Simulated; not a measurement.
**CHBGa+ (quintet): correlated methods under varied settings**

Aim: run CHBGa+ (quintet) at one geometry under a spread of methods and options, and see what each costs and gives.

Method: the settings change from run to run; program: unnamed code, Gaussian basis.

25 further runs of the same task are left out: 2 for a known fault of the program, 13 that didn't finish, 10 set aside as unsound or not needed.

## 1. What is computed

The geometry is a PBE0/def2-TZVP stationary point (not a proven minimum) of the parent state, kept for this charge and spin. No spin-orbit coupling is included. The filled d shell of Ga may be among the frozen orbitals whatever the setting's name suggests; the logs give the count.

4 atoms, charge 1, spin multiplicity 5.

Atoms are counted from 1 here; the program's logs count them from 0.

Bond lengths: B1–C2 1.411 Å, B1–Ga3 2.288 Å, C2–Ga3 1.922 Å, C2–H4 1.081 Å. Angles: C2–B1–Ga3 56.9°, B1–C2–Ga3 85.2°, B1–C2–H4 145.5°, Ga3–C2–H4 129.3°, B1–Ga3–C2 37.9°.

## 2. MP2 on ROHF/cc-pVDZ

Contents of in.yaml:

```yaml
crystal:
  periodic: [false, false, false]
  atoms:
    - {symbol: B, position_ang: [0.000000, -0.842273, 1.613915]}
    - {symbol: C, position_ang: [0.000000, 0.542660, 1.341522]}
    - {symbol: Ga, position_ang: [0.000000, 0.014935, -0.506930]}
    - {symbol: H, position_ang: [0.000000, 1.534624, 1.769961]}
basis:
  gaussian: {orbitals: cc-pVDZ}
total_charge: 1
magnetization: {spin_polarized: false, initial_magnetization: 4}
correlation: {method: mp2, electrons: outside_noble_gas}
```

Command:

```
dft run in.yaml --threads 1 --pin off --events-out ev --progress --plain --max-ram 2393MiB
```

The program printed:

```text
Functional definition: HF
  name "HF"
  cite "Fock, Z. Phys. 61, 126 (1930) doi:10.1007/BF01340294"
  parent pbe
  exchange = exact_x
  correlation = 0
633 factors; integrals over basis functions are off by at most 1.3e-3 eV
mean field evaluation 1: about -54035.6213 eV, gradient 2.4e1 eV
mean field evaluation 2: about -54035.7596 eV, gradient 2.4e1 eV
mean field evaluation 4: about -54038.8422 eV, gradient 3.6e0 eV
mean field evaluation 8: about -54038.9912 eV, gradient 3.8e-1 eV
mean field evaluation 16: about -54038.9983 eV, gradient 2.4e-6 eV
mean field -54038.99829811 eV, -1985.8965585071 hartree, gradient 2.4e-6 eV, S^2 6.000000; 2 other end points of the search recorded, 0 dependent functions left out
mean field evaluation 32: about -54034.9721 eV, gradient 2.3e1 eV
16 core orbitals not correlated: weight in the atoms' cores, before any rotation towards them, 0.984 or more for the frozen orbitals, at most 0.016 for the correlated occupied ones
reference -54038.99829811 eV, -1985.8965585071 hartree; 7, 3 occupied and 37, 41 virtual orbitals, 633 factors
second order -4.61960386 eV of doubles, -0.08143276 eV of singles
Total energy: -54043.69933474 eV, -1986.0693184166 hartree
```

Run time: 8.5 s. Hardware: 1 thread of Intel Xeon at 2.50GHz, shared host.

## 3. MP2 on ROHF/cc-pVDZ

in.yaml: that of step 2 with these lines changed.

```diff
@@ -12 +12,2 @@
 correlation: {method: mp2, electrons: outside_noble_gas}
+output: {forces: true}
```

Launched as before.

The program printed:

```text
Functional definition: HF
  name "HF"
  cite "Fock, Z. Phys. 61, 126 (1930) doi:10.1007/BF01340294"
  parent pbe
  exchange = exact_x
  correlation = 0
633 factors; integrals over basis functions are off by at most 1.3e-3 eV
mean field evaluation 1: about -54035.6213 eV, gradient 2.4e1 eV
mean field evaluation 2: about -54035.7596 eV, gradient 2.4e1 eV
mean field evaluation 4: about -54038.8422 eV, gradient 3.6e0 eV
mean field evaluation 8: about -54038.9912 eV, gradient 3.8e-1 eV
mean field evaluation 16: about -54038.9983 eV, gradient 2.4e-6 eV
mean field -54038.99829811 eV, -1985.8965585071 hartree, gradient 2.4e-6 eV, S^2 6.000000; 2 other end points of the search recorded, 0 dependent functions left out
mean field evaluation 32: about -54034.9721 eV, gradient 2.3e1 eV
16 core orbitals not correlated: weight in the atoms' cores, before any rotation towards them, 0.984 or more for the frozen orbitals, at most 0.016 for the correlated occupied ones
reference -54038.99829811 eV, -1985.8965585071 hartree; 7, 3 occupied and 37, 41 virtual orbitals, 633 factors
second order -4.61960386 eV of doubles, -0.08143276 eV of singles
the calculation of the forces begins
Total energy: -54043.69933474 eV, -1986.0693184166 hartree
Atom 0 at     0.000000    -0.842273     1.613915 Å, force     0.000000    -3.747265     1.753085 eV/Å
Atom 1 at     0.000000     0.542660     1.341522 Å, force    -0.000000     3.375225     0.104336 eV/Å
Atom 2 at     0.000000     0.014935    -0.506930 Å, force     0.000000    -0.113000    -2.412570 eV/Å
Atom 3 at     0.000000     1.534624     1.769961 Å, force     0.000000     0.485039     0.555149 eV/Å
Dipole moment:     0.000000     0.067512     0.186888 e Å
```

Run time: 12 s. Hardware: 1 thread of Intel Xeon at 2.50GHz, shared host.

## 4. BCCD on UHF/6-31G

Contents of in.yaml:

```yaml
crystal:
  periodic: [false, false, false]
  atoms:
    - {symbol: B, position_ang: [0.000000, -0.842273, 1.613915]}
    - {symbol: C, position_ang: [0.000000, 0.542660, 1.341522]}
    - {symbol: Ga, position_ang: [0.000000, 0.014935, -0.506930]}
    - {symbol: H, position_ang: [0.000000, 1.534624, 1.769961]}
basis:
  gaussian: {orbitals: 6-31G, point_charges: [{charge: -1.00, position_ang: [4.117, 0.386, -0.985]}]}
total_charge: 1
magnetization: {spin_polarized: true, initial_magnetization: 4}
hamiltonian: {pseudopotentials: {relativity: none}}
correlation: {method: bccd, electrons: valence}
accuracy: high
```

Launched as before.

The program printed:

```text
Functional definition: HF
  name "HF"
  cite "Fock, Z. Phys. 61, 126 (1930) doi:10.1007/BF01340294"
  parent pbe
  exchange = exact_x
  correlation = 0
986 factors; integrals over basis functions are off by at most 4.5e-9 eV
mean field evaluation 1: about -54030.5058 eV, gradient 2.1e1 eV
mean field evaluation 2: about -54030.5725 eV, gradient 2.1e1 eV
mean field evaluation 4: about -54033.8204 eV, gradient 2.7e0 eV
mean field evaluation 8: about -54033.9664 eV, gradient 2.1e-1 eV
mean field evaluation 16: about -54033.9683 eV, gradient 1.9e-8 eV
mean field evaluation 32: about -54031.8914 eV, gradient 1.7e0 eV
mean field evaluation 64: about -54031.4030 eV, gradient 1.7e-1 eV
mean field evaluation 96: about -54024.0037 eV, gradient 2.3e1 eV
mean field -54033.96828988 eV, -1985.7117091139 hartree, gradient 5.1e-8 eV, S^2 6.018406; 1 other end points of the search recorded, 0 dependent functions left out
determinant -54033.96828988 eV, -1985.7117091139 hartree, with singles and doubles -54041.72773731 eV, -1985.9968635475 hartree
determinant -54031.96971539 eV, -1985.6382628563 hartree, with singles and doubles -54039.46224486 eV, -1985.9136082354 hartree
11 core orbitals not correlated: weight in the atoms' cores, before any rotation towards them, 1.000 or more for the frozen orbitals, at most 0.000 for the correlated occupied ones
reference -54033.96828988 eV, -1985.7117091139 hartree; 12, 8 occupied and 26, 30 virtual orbitals, 986 factors
second order -7.54965805 eV of doubles, -0.00000000 eV of singles
cycle   1  -7.74091793 eV  change    1.9e-2 eV  update   1.0e-2
cycle   2  -7.73693869 eV  change    4.0e-3 eV  update   2.4e-3
cycle   3  -7.73713500 eV  change   -2.0e-4 eV  update   1.2e-3
cycle   4  -7.73624324 eV  change    8.9e-4 eV  update   5.6e-4
cycle   5  -7.73676474 eV  change   -5.2e-4 eV  update   3.1e-4
cycle   6  -7.73664469 eV  change    1.2e-4 eV  update   1.1e-4
cycle   7  -7.73665075 eV  change   -6.1e-6 eV  update   5.0e-5
cycle   8  -7.73663227 eV  change    1.8e-5 eV  update   2.4e-5
cycle   9  -7.73662808 eV  change    4.2e-6 eV  update   9.9e-6
cycle  10  -7.73662189 eV  change    6.2e-6 eV  update   4.1e-6
cycle  11  -7.73662345 eV  change   -1.6e-6 eV  update   2.2e-6
cycle  12  -7.73662281 eV  change    6.5e-7 eV  update   1.5e-6
cycle  13  -7.73662311 eV  change   -3.0e-7 eV  update   8.9e-7
cycle  14  -7.73662330 eV  change   -1.9e-7 eV  update   4.4e-7
cycle  15  -7.73662320 eV  change    9.4e-8 eV  update   1.9e-7
cycle  16  -7.73662329 eV  change   -8.7e-8 eV  update   1.0e-7
cycle  17  -7.73662330 eV  change   -1.5e-8 eV  update   5.7e-8
cycle  18  -7.73662331 eV  change   -2.1e-9 eV  update   3.3e-8
cycle  19  -7.73662310 eV  change    2.1e-7 eV  update   9.0e-8
cycle  20  -7.73662319 eV  change   -9.3e-8 eV  update   3.4e-8
cycle  21  -7.73662318 eV  change    1.2e-8 eV  update   1.5e-8
cycle  22  -7.73662319 eV  change   -1.2e-8 eV  update   7.1e-9
cycle  23  -7.73662319 eV  change  -8.2e-11 eV  update   3.3e-9
cycle  24  -7.73662319 eV  change  -4.8e-10 eV  update   1.5e-9
Total energy: -54041.70491307 eV, -1985.9960247722 hartree
```

Wall time 26 s (1 thread of Intel Xeon at 2.50GHz, shared host).

From the report: ⟨S²⟩ of the determinant 6.018 (pure quintet: 6.00); correlation -7.7366 eV; largest double amplitude 0.05.

## 5. BCCD(T) on ROHF/cc-pVDZ

Contents of in.yaml:

```yaml
crystal:
  periodic: [false, false, false]
  atoms:
    - {symbol: B, position_ang: [0.000000, -0.842273, 1.613915]}
    - {symbol: C, position_ang: [0.000000, 0.542660, 1.341522]}
    - {symbol: Ga, position_ang: [0.000000, 0.014935, -0.506930]}
    - {symbol: H, position_ang: [0.000000, 1.534624, 1.769961]}
basis:
  gaussian: {orbitals: cc-pVDZ, fitting: {mean_field: def2-universal-jkfit}, point_charges: [{charge: 1.00, position_ang: [2.587, 0.019, -0.134]}]}
total_charge: 1
magnetization: {spin_polarized: false, initial_magnetization: 4}
correlation: {method: bccd_t, electrons: outside_noble_gas}
```

Launched as before.

The program printed:

```text
Functional definition: HF
  name "HF"
  cite "Fock, Z. Phys. 61, 126 (1930) doi:10.1007/BF01340294"
  parent pbe
  exchange = exact_x
  correlation = 0
434 factors; integrals over basis functions are off by at most 2.2e-1 eV
mean field evaluation 1: about -54031.2248 eV, gradient 2.4e1 eV
mean field evaluation 2: about -54032.4869 eV, gradient 1.8e1 eV
mean field evaluation 4: about -54034.2928 eV, gradient 7.2e-1 eV
mean field evaluation 8: about -54034.3101 eV, gradient 1.2e-4 eV
mean field evaluation 16: about -54033.5813 eV, gradient 4.6e0 eV
mean field evaluation 32: about -54034.3050 eV, gradient 3.7e-1 eV
mean field evaluation 64: about -54032.0406 eV, gradient 1.7e0 eV
mean field evaluation 96: about -54029.7139 eV, gradient 2.2e1 eV
mean field evaluation 128: about -54033.8403 eV, gradient 8.9e-1 eV
mean field evaluation 160: about -54029.2138 eV, gradient 3.2e0 eV
mean field -54034.31009783 eV, -1985.7242703245 hartree, gradient 1.9e-6 eV, S^2 6.000000; 8 other end points of the search recorded, 0 dependent functions left out
mean field evaluation 192: about -54034.4814 eV, gradient 1.8e-4 eV
determinant -54034.31009783 eV, -1985.7242703245 hartree, with singles and doubles -54039.78899523 eV, -1985.9256160900 hartree
determinant -54033.84825428 eV, -1985.7072978870 hartree, with singles and doubles -54039.05990052 eV, -1985.8988223538 hartree
determinant -54031.97370715 eV, -1985.6384095506 hartree, with singles and doubles -54037.51689421 eV, -1985.8421179177 hartree
determinant -54030.85068521 eV, -1985.5971392555 hartree, with singles and doubles -54036.48984290 eV, -1985.8043744784 hartree
16 core orbitals not correlated: weight in the atoms' cores, before any rotation towards them, 0.984 or more for the frozen orbitals, at most 0.016 for the correlated occupied ones
reference -54034.31009783 eV, -1985.7242703245 hartree; 7, 3 occupied and 37, 41 virtual orbitals, 434 factors
second order -4.67430672 eV of doubles, -0.08585407 eV of singles
cycle   1  -5.47586438 eV  change    3.0e-3 eV  update   9.4e-3
cycle   2  -5.47691206 eV  change   -1.0e-3 eV  update   3.6e-3
cycle   3  -5.47622071 eV  change    6.9e-4 eV  update   2.4e-3
cycle   4  -5.47611168 eV  change    1.1e-4 eV  update   1.4e-3
cycle   5  -5.47693016 eV  change   -8.2e-4 eV  update   8.2e-4
cycle   6  -5.47699730 eV  change   -6.7e-5 eV  update   5.2e-4
cycle   7  -5.47696971 eV  change    2.8e-5 eV  update   3.8e-4
cycle   8  -5.47696043 eV  change    9.3e-6 eV  update   2.5e-4
cycle   9  -5.47687825 eV  change    8.2e-5 eV  update   1.3e-4
cycle  10  -5.47688205 eV  change   -3.8e-6 eV  update   6.4e-5
cycle  11  -5.47689032 eV  change   -8.3e-6 eV  update   3.6e-5
cycle  12  -5.47689794 eV  change   -7.6e-6 eV  update   2.2e-5
cycle  13  -5.47690208 eV  change   -4.1e-6 eV  update   1.4e-5
cycle  14  -5.47690206 eV  change    2.0e-8 eV  update   8.3e-6
perturbative correction -0.22016422 eV, -0.0080908860 hartree
Total energy: -54040.00716412 eV, -1985.9336336490 hartree
```

Run time: 32 s. Hardware: 1 thread of Intel Xeon at 2.50GHz, shared host.

From the report: correlation -5.6971 eV; largest double amplitude 0.06.

## 6. BCCD on ROHF/cc-pVDZ

Contents of in.yaml:

```yaml
crystal:
  periodic: [false, false, false]
  atoms:
    - {symbol: B, position_ang: [0.000000, -0.842273, 1.613915]}
    - {symbol: C, position_ang: [0.000000, 0.542660, 1.341522]}
    - {symbol: Ga, position_ang: [0.000000, 0.014935, -0.506930]}
    - {symbol: H, position_ang: [0.000000, 1.534624, 1.769961]}
basis:
  gaussian: {orbitals: cc-pVDZ}
total_charge: 1
magnetization: {spin_polarized: false, initial_magnetization: 4}
correlation: {method: bccd, electrons: outside_noble_gas}
```

Launched as before.

The program printed:

```text
Functional definition: HF
  name "HF"
  cite "Fock, Z. Phys. 61, 126 (1930) doi:10.1007/BF01340294"
  parent pbe
  exchange = exact_x
  correlation = 0
633 factors; integrals over basis functions are off by at most 1.3e-3 eV
mean field evaluation 1: about -54035.6213 eV, gradient 2.4e1 eV
mean field evaluation 2: about -54035.7596 eV, gradient 2.4e1 eV
mean field evaluation 4: about -54038.8422 eV, gradient 3.6e0 eV
mean field evaluation 8: about -54038.9912 eV, gradient 3.8e-1 eV
mean field evaluation 16: about -54038.9983 eV, gradient 2.4e-6 eV
mean field evaluation 32: about -54036.4912 eV, gradient 3.7e-5 eV
mean field evaluation 64: about -54036.7209 eV, gradient 5.3e-1 eV
mean field evaluation 96: about -54028.8817 eV, gradient 2.9e1 eV
mean field evaluation 128: about -54036.7343 eV, gradient 3.1e-2 eV
mean field evaluation 160: about -54033.4282 eV, gradient 3.8e0 eV
mean field evaluation 192: about -54036.9311 eV, gradient 6.9e-1 eV
mean field evaluation 224: about -54036.7289 eV, gradient 6.6e-1 eV
mean field evaluation 256: about -54034.1855 eV, gradient 1.2e0 eV
mean field -54038.99829811 eV, -1985.8965585071 hartree, gradient 2.4e-6 eV, S^2 6.000000; 4 other end points of the search recorded, 0 dependent functions left out
mean field evaluation 288: about -54038.9869 eV, gradient 2.8e0 eV
determinant -54038.99829811 eV, -1985.8965585071 hartree, with singles and doubles -54044.41920738 eV, -1986.0957732483 hartree
determinant -54036.94131233 eV, -1985.8209656737 hartree, with singles and doubles -54042.17768742 eV, -1986.0133989088 hartree
determinant -54036.73430806 eV, -1985.8133584073 hartree, with singles and doubles -54042.06596194 eV, -1986.0092930733 hartree
determinant -54036.49117481 eV, -1985.8044234249 hartree, with singles and doubles -54042.00432773 eV, -1986.0070280578 hartree
16 core orbitals not correlated: weight in the atoms' cores, before any rotation towards them, 0.984 or more for the frozen orbitals, at most 0.016 for the correlated occupied ones
reference -54038.99829811 eV, -1985.8965585071 hartree; 7, 3 occupied and 37, 41 virtual orbitals, 633 factors
second order -4.61960386 eV of doubles, -0.08143276 eV of singles
cycle   1  -5.41716695 eV  change    3.7e-3 eV  update   9.1e-3
cycle   2  -5.41801467 eV  change   -8.5e-4 eV  update   3.1e-3
cycle   3  -5.41727576 eV  change    7.4e-4 eV  update   1.9e-3
cycle   4  -5.41715181 eV  change    1.2e-4 eV  update   9.6e-4
cycle   5  -5.41769927 eV  change   -5.5e-4 eV  update   4.4e-4
cycle   6  -5.41775270 eV  change   -5.3e-5 eV  update   1.7e-4
cycle   7  -5.41775079 eV  change    1.9e-6 eV  update   6.8e-5
cycle   8  -5.41775523 eV  change   -4.4e-6 eV  update   3.0e-5
cycle   9  -5.41774658 eV  change    8.6e-6 eV  update   1.2e-5
cycle  10  -5.41774431 eV  change    2.3e-6 eV  update   4.3e-6
Total energy: -54044.41604242 eV, -1986.0956569380 hartree
```

Run time: 24 s. Hardware: 1 thread of Intel Xeon at 2.50GHz, shared host.

From the report: correlation -5.4177 eV; largest double amplitude 0.06.

(Continued in part 2 of 2.)
